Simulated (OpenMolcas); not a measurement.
# Pt⁴⁺ among point charges: CASSCF and CASPT2 levels and susceptibility, part 2 of 2

Aim: the splitting of the states of Pt⁴⁺ in the field of 6 point charges, its lowest levels with spin-orbit coupling and its magnetic susceptibility.

OpenMolcas 26.06; ANO-RCC-VDZP, DKH2, active space 6 electrons in 5 orbitals (5d), orbitals: per spin and parity. Surroundings: 6 point charges of -1.36 e arranged as an octahedron (Oh), 2.06 Å from the ion.

### 7 CASPT2: IPEA 0.25, imaginary shift 0.1 (closed shells correlated: 5s 5p)

File a.inp:

```
>>> COPY JOB001 $Project.JobIph
&CASPT2
Multistate=5 1 2 3 4 5
NoMult
Frozen=14 16
IPEA=0.25
Imaginary=0.1
MaxIter=60
WThr=0.0 0.3 0.05
PrWF=0.5
NoMix
>>> COPY JOB002 $Project.JobIph
&CASPT2
Multistate=45 1 2 3 4 5 6 7 8 9 10 11 12 13 14 15 16 17 18 19 20 21 22
23 24 25 26 27 28 29 30 31 32 33 34 35 36 37 38 39 40 41 42 43 44 45
NoMult
Frozen=14 16
IPEA=0.25
Imaginary=0.1
MaxIter=60
WThr=0.0 0.3 0.05
PrWF=0.5
NoMix
>>> COPY JOB003 $Project.JobIph
&CASPT2
Multistate=50 1 2 3 4 5 6 7 8 9 10 11 12 13 14 15 16 17 18 19 20 21 22
23 24 25 26 27 28 29 30 31 32 33 34 35 36 37 38 39 40 41 42 43 44 45 46
47 48 49 50
NoMult
Frozen=14 16
IPEA=0.25
Imaginary=0.1
MaxIter=60
WThr=0.0 0.3 0.05
PrWF=0.5
NoMix
```

On the command line:

```console
OMP_NUM_THREADS=1 MOLCAS_MEM=1689 MOLCAS_PROJECT=a pymolcas a.inp > a.log
```

What it wrote:

```text
Orbital specifications:
      -----------------------

      Symmetry species                           1   2
                                                ag  au
      Frozen orbitals                           14  16
      Inactive orbitals                          1   3
      Active orbitals                            5   0
      Secondary orbitals                         7  13
      Deleted orbitals                           0   0
      Number of basis functions                 27  32
Type of calculation                        SS-CASPT2
      Fock operator                              state-specific
      IPEA shift                                 0.25
      Real shift                                 0.00
      Imaginary shift                            0.10
      The input orbitals will be transformed to quasi-canonical
Reference energy:      -18400.7561443369
      E2 (Non-variational):      -0.2060537583
      Shift correction:          -0.0001013493
      E2 (Variational):          -0.2061551076
      Total energy:          -18400.9622994444
      Residual norm:              0.0000000915
      Reference weight:           0.95946
      Contributions to the CASPT2 correlation energy
      Active & Virtual Only:         -0.0680646191
      One Inactive Excited:          -0.0965442940
      Two Inactive Excited:          -0.0414448452
Reference energy:      -18400.7561443369
      E2 (Non-variational):      -0.2059403932
      Shift correction:          -0.0000968457
      E2 (Variational):          -0.2060372390
      Total energy:          -18400.9621815758
      Residual norm:              0.0000000629
      Reference weight:           0.95969
      Contributions to the CASPT2 correlation energy
      Active & Virtual Only:         -0.0679501232
      One Inactive Excited:          -0.0965453457
      Two Inactive Excited:          -0.0414449243
::    CASPT2 Root  1     Total energy: -18400.96229944
::    CASPT2 Root  2     Total energy: -18400.96218158
::    CASPT2 Root  3     Total energy: -18400.96218699
::    CASPT2 Root  4     Total energy: -18400.93399359
::    CASPT2 Root  5     Total energy: -18400.93388672
Orbital specifications:
      -----------------------

      Symmetry species                           1   2
                                                ag  au
      Frozen orbitals                           14  16
      Inactive orbitals                          1   3
      Active orbitals                            5   0
      Secondary orbitals                         7  13
      Deleted orbitals                           0   0
      Number of basis functions                 27  32
Type of calculation                        SS-CASPT2
      Fock operator                              state-specific
      IPEA shift                                 0.25
      Real shift                                 0.00
      Imaginary shift                            0.10
      The input orbitals will be transformed to quasi-canonical
Reference energy:      -18400.6840247300
      E2 (Non-variational):      -0.2099095416
      Shift correction:          -0.0000938612
      E2 (Variational):          -0.2100034027
      Total energy:          -18400.8940281327
      Residual norm:              0.0000003519
      Reference weight:           0.95953
      Contributions to the CASPT2 correlation energy
      Active & Virtual Only:         -0.0695110577
      One Inactive Excited:          -0.0982827430
      Two Inactive Excited:          -0.0421157408
Reference energy:      -18400.6840247299
      E2 (Non-variational):      -0.2107855876
      Shift correction:          -0.0000958247
      E2 (Variational):          -0.2108814123
      Total energy:          -18400.8949061423
      Residual norm:              0.0000003776
      Reference weight:           0.95914
      Contributions to the CASPT2 correlation energy
      Active & Virtual Only:         -0.0698875999
      One Inactive Excited:          -0.0986586882
      Two Inactive Excited:          -0.0422392995
::    CASPT2 Root  1     Total energy: -18400.89402813
::    CASPT2 Root  2     Total energy: -18400.89490614
::    CASPT2 Root  3     Total energy: -18400.89483679
::    CASPT2 Root  4     Total energy: -18400.88432173
::    CASPT2 Root  5     Total energy: -18400.88371682
::    CASPT2 Root  6     Total energy: -18400.88375035
::    CASPT2 Root  7     Total energy: -18400.87501096
::    CASPT2 Root  8     Total energy: -18400.87501640
::    CASPT2 Root  9     Total energy: -18400.87494823
::    CASPT2 Root 10     Total energy: -18400.86486324
::    CASPT2 Root 11     Total energy: -18400.86516179
::    CASPT2 Root 12     Total energy: -18400.86704837
::    CASPT2 Root 13     Total energy: -18400.86700940
::    CASPT2 Root 14     Total energy: -18400.86701708
::    CASPT2 Root 15     Total energy: -18400.86546082
::    CASPT2 Root 16     Total energy: -18400.86618489
::    CASPT2 Root 17     Total energy: -18400.86618525
::    CASPT2 Root 18     Total energy: -18400.85225379
::    CASPT2 Root 19     Total energy: -18400.85246099
::    CASPT2 Root 20     Total energy: -18400.85248951
::    CASPT2 Root 21     Total energy: -18400.85138047
::    CASPT2 Root 22     Total energy: -18400.84590887
::    CASPT2 Root 23     Total energy: -18400.84589024
::    CASPT2 Root 24     Total energy: -18400.84603610
::    CASPT2 Root 25     Total energy: -18400.84310115
::    CASPT2 Root 26     Total energy: -18400.84297287
::    CASPT2 Root 27     Total energy: -18400.83438932
::    CASPT2 Root 28     Total energy: -18400.82437087
::    CASPT2 Root 29     Total energy: -18400.82438316
::    CASPT2 Root 30     Total energy: -18400.82438456
Orbital specifications:
      -----------------------

      Symmetry species                           1   2
                                                ag  au
      Frozen orbitals                           14  16
      Inactive orbitals                          1   3
      Active orbitals                            5   0
      Secondary orbitals                         7  13
      Deleted orbitals                           0   0
      Number of basis functions                 27  32
Type of calculation                        SS-CASPT2
      Fock operator                              state-specific
      IPEA shift                                 0.25
      Real shift                                 0.00
      Imaginary shift                            0.10
      The input orbitals will be transformed to quasi-canonical
Reference energy:      -18400.6621730606
      E2 (Non-variational):      -0.2099932362
      Shift correction:          -0.0000933623
      E2 (Variational):          -0.2100865986
      Total energy:          -18400.8722596592
      Residual norm:              0.0000001893
      Reference weight:           0.95984
      Contributions to the CASPT2 correlation energy
      Active & Virtual Only:         -0.0703145405
      One Inactive Excited:          -0.0973383145
      Two Inactive Excited:          -0.0423403812
Reference energy:      -18400.6439409812
      E2 (Non-variational):      -0.2108176689
      Shift correction:          -0.0000956147
      E2 (Variational):          -0.2109132836
      Total energy:          -18400.8548542648
      Residual norm:              0.0000002779
      Reference weight:           0.95917
      Contributions to the CASPT2 correlation energy
      Active & Virtual Only:         -0.0688343890
      One Inactive Excited:          -0.1019733078
      Two Inactive Excited:          -0.0400099721
::    CASPT2 Root  1     Total energy: -18400.87225966
::    CASPT2 Root  2     Total energy: -18400.85485426
::    CASPT2 Root  3     Total energy: -18400.85466646
::    CASPT2 Root  4     Total energy: -18400.85483307
::    CASPT2 Root  5     Total energy: -18400.83823697
::    CASPT2 Root  6     Total energy: -18400.83844953
::    CASPT2 Root  7     Total energy: -18400.83824515
::    CASPT2 Root  8     Total energy: -18400.83201097
::    CASPT2 Root  9     Total energy: -18400.83206862
::    CASPT2 Root 10     Total energy: -18400.82998183
::    CASPT2 Root 11     Total energy: -18400.82264744
::    CASPT2 Root 12     Total energy: -18400.82265561
::    CASPT2 Root 13     Total energy: -18400.82263108
::    CASPT2 Root 14     Total energy: -18400.81761093
::    CASPT2 Root 15     Total energy: -18400.82139898
::    CASPT2 Root 16     Total energy: -18400.82126501
::    CASPT2 Root 17     Total energy: -18400.82127809
::    CASPT2 Root 18     Total energy: -18400.80542310
::    CASPT2 Root 19     Total energy: -18400.80583102
::    CASPT2 Root 20     Total energy: -18400.80573825
::    CASPT2 Root 21     Total energy: -18400.80564828
::    CASPT2 Root 22     Total energy: -18400.80585557
::    CASPT2 Root 23     Total energy: -18400.80497173
::    CASPT2 Root 24     Total energy: -18400.80498995
::    CASPT2 Root 25     Total energy: -18400.80494166
::    CASPT2 Root 26     Total energy: -18400.79423686
::    CASPT2 Root 27     Total energy: -18400.78300749
::    CASPT2 Root 28     Total energy: -18400.78278801
::    CASPT2 Root 29     Total energy: -18400.77858689
::    CASPT2 Root 30     Total energy: -18400.77067059
```

Time for this run: 4.9 s (1 thread, shared host).

SS-CASPT2: lowest energy less the reference's lowest, -0.2061 hartree; reference weights 0.949 to 0.960.

States without spin-orbit coupling:

| state | degeneracy | E (cm-1) | free-ion L (%) |
| --- | --- | --- | --- |
| 5T2 | 3 | 0 | D (100) |
| 5E | 2 | 6207 | D (100) |
| 3T1 | 3 | 14844 | H (60) |
| 3T2 | 3 | 17183 | H (71) |
| 3T1 | 3 | 19145 | H (67) |
| 1A1 | 1 | 19745 | G (48) |
| 3T2 | 3 | 20893 | G (74) |
| 3T1 | 3 | 21131 | P (55) |
| 3E | 2 | 21335 | H (73) |
| 1T1 | 3 | 23580 | I (66) |
| 3T2 | 3 | 24103 | F (73) |
| 3A2 | 1 | 24327 | F (100) |
| 3T1 | 3 | 25520 | H (45) |
| 3E | 2 | 26158 | G (70) |
| 1T2 | 3 | 27196 | I (95) |
| 3A1 | 1 | 28056 | G (100) |
| 1E | 2 | 28572 | G (68) |
| 1A1 | 1 | 29024 | I (49) |
| 3T2 | 3 | 29037 | D (87) |
| 3T1 | 3 | 30253 | G (42) |
| 1T2 | 3 | 30634 | I (63) |
| 1T1 | 3 | 30926 | G (64) |
| 1A2 | 1 | 31739 | I (96) |
| 3E | 2 | 32349 | D (93) |

With spin-orbit coupling:

```
E (cm-1)  Degeneracy  Label  2S+1
       0           3     T2     5
      80           2      E     5
     370           1     A1     5
     460           3     T1     5
    5790           3     T2     5
    7470           3     T1     5
    9300           2      E     5
   11200           3     T2     5
   12750           1     A2     5
   13510           3     T1     5
   13600           1     A1     5
   14720           1     A1     3
   16990           3     T1     3
   17110           2      E     3
   20400           3     T2     3
   21380           3     T2     3
   22120           2      E     3
   22380           1     A2     3
   22420           3     T1     3
   22740           3     T2     3
   23040           2      E     3
   23750           3     T1     3
   24170           3     T2     3
   24270           3     T1     3
```

Powder χT (cm³ K/mol): 3.29 at 2 K, 3.35 at 5 K, 3.44 at 10 K, 3.62 at 20 K, 3.90 at 50 K, 4.04 at 100 K, 4.18 at 150 K, 4.32 at 200 K, 4.43 at 250 K, 4.52 at 300 K.

### 8 The methods side by side

A. CASSCF
B. SS-CASPT2, IPEA 0.25, imaginary shift 0.1 (closed shells correlated: 5s 5p)

| method | ground state | first state of that spin (cm-1) | first gap with spin-orbit (cm-1) | χT at 300 K |
| --- | --- | --- | --- | --- |
| A | 5T2 | 5E 5874 | 103.8 | 4.67 |
| B | 5T2 | 5E 6207 | 79.7 | 4.52 |

### 9 Outcome

This closing draws on all 2 parts.

```
                                            quantity                                                                        value
                                              method  SS-CASPT2, IPEA 0.25, imaginary shift 0.1 (closed shells correlated: 5s 5p)
                              spin-free ground state                                              5T2, 3-fold in its orbital part
first state of the same spin within the active space                                                              5E at 6210 cm⁻¹
                                        lowest level                                                                    3-fold T2
                                          next level                                                                    79.7 cm⁻¹
                                         χT at 300 K                                                               4.52 cm³ K/mol
                           effective moment at 300 K                                                                      6.01 μB
```

Cost by method:

| method | time of its own steps | time with the reference |
| --- | --- | --- |
| A. CASSCF | 19 s | 19 s |
| B. SS-CASPT2, IPEA 0.25, imaginary shift 0.1, +5s 5p | 4.9 s | 24 s |

Times are of one thread on a shared host.

The spin-free ground state (5T2) comes to 100 % from free-ion D terms and keeps the highest spin of the shell. χT at 300 K is 4.52, against 3.01 cm³ K/mol for the spin alone, so orbital moment adds to it. An active space of the d shell alone favours high spin; real ions in strong fields can be low spin. CASPT2 does not keep the components of a term degenerate, and the means are used. The field of point charges can differ much from that of real complexes. With metal d orbitals alone active, the gaps between spin states are rough; where two lie within a few thousand cm-1, their order is open. This is an electrostatic model: the charges have no orbitals.

Cost: of two timed runs behind this, the shorter took 4.9 s of wall time and the longer 19 s, on one thread (processor not recorded).
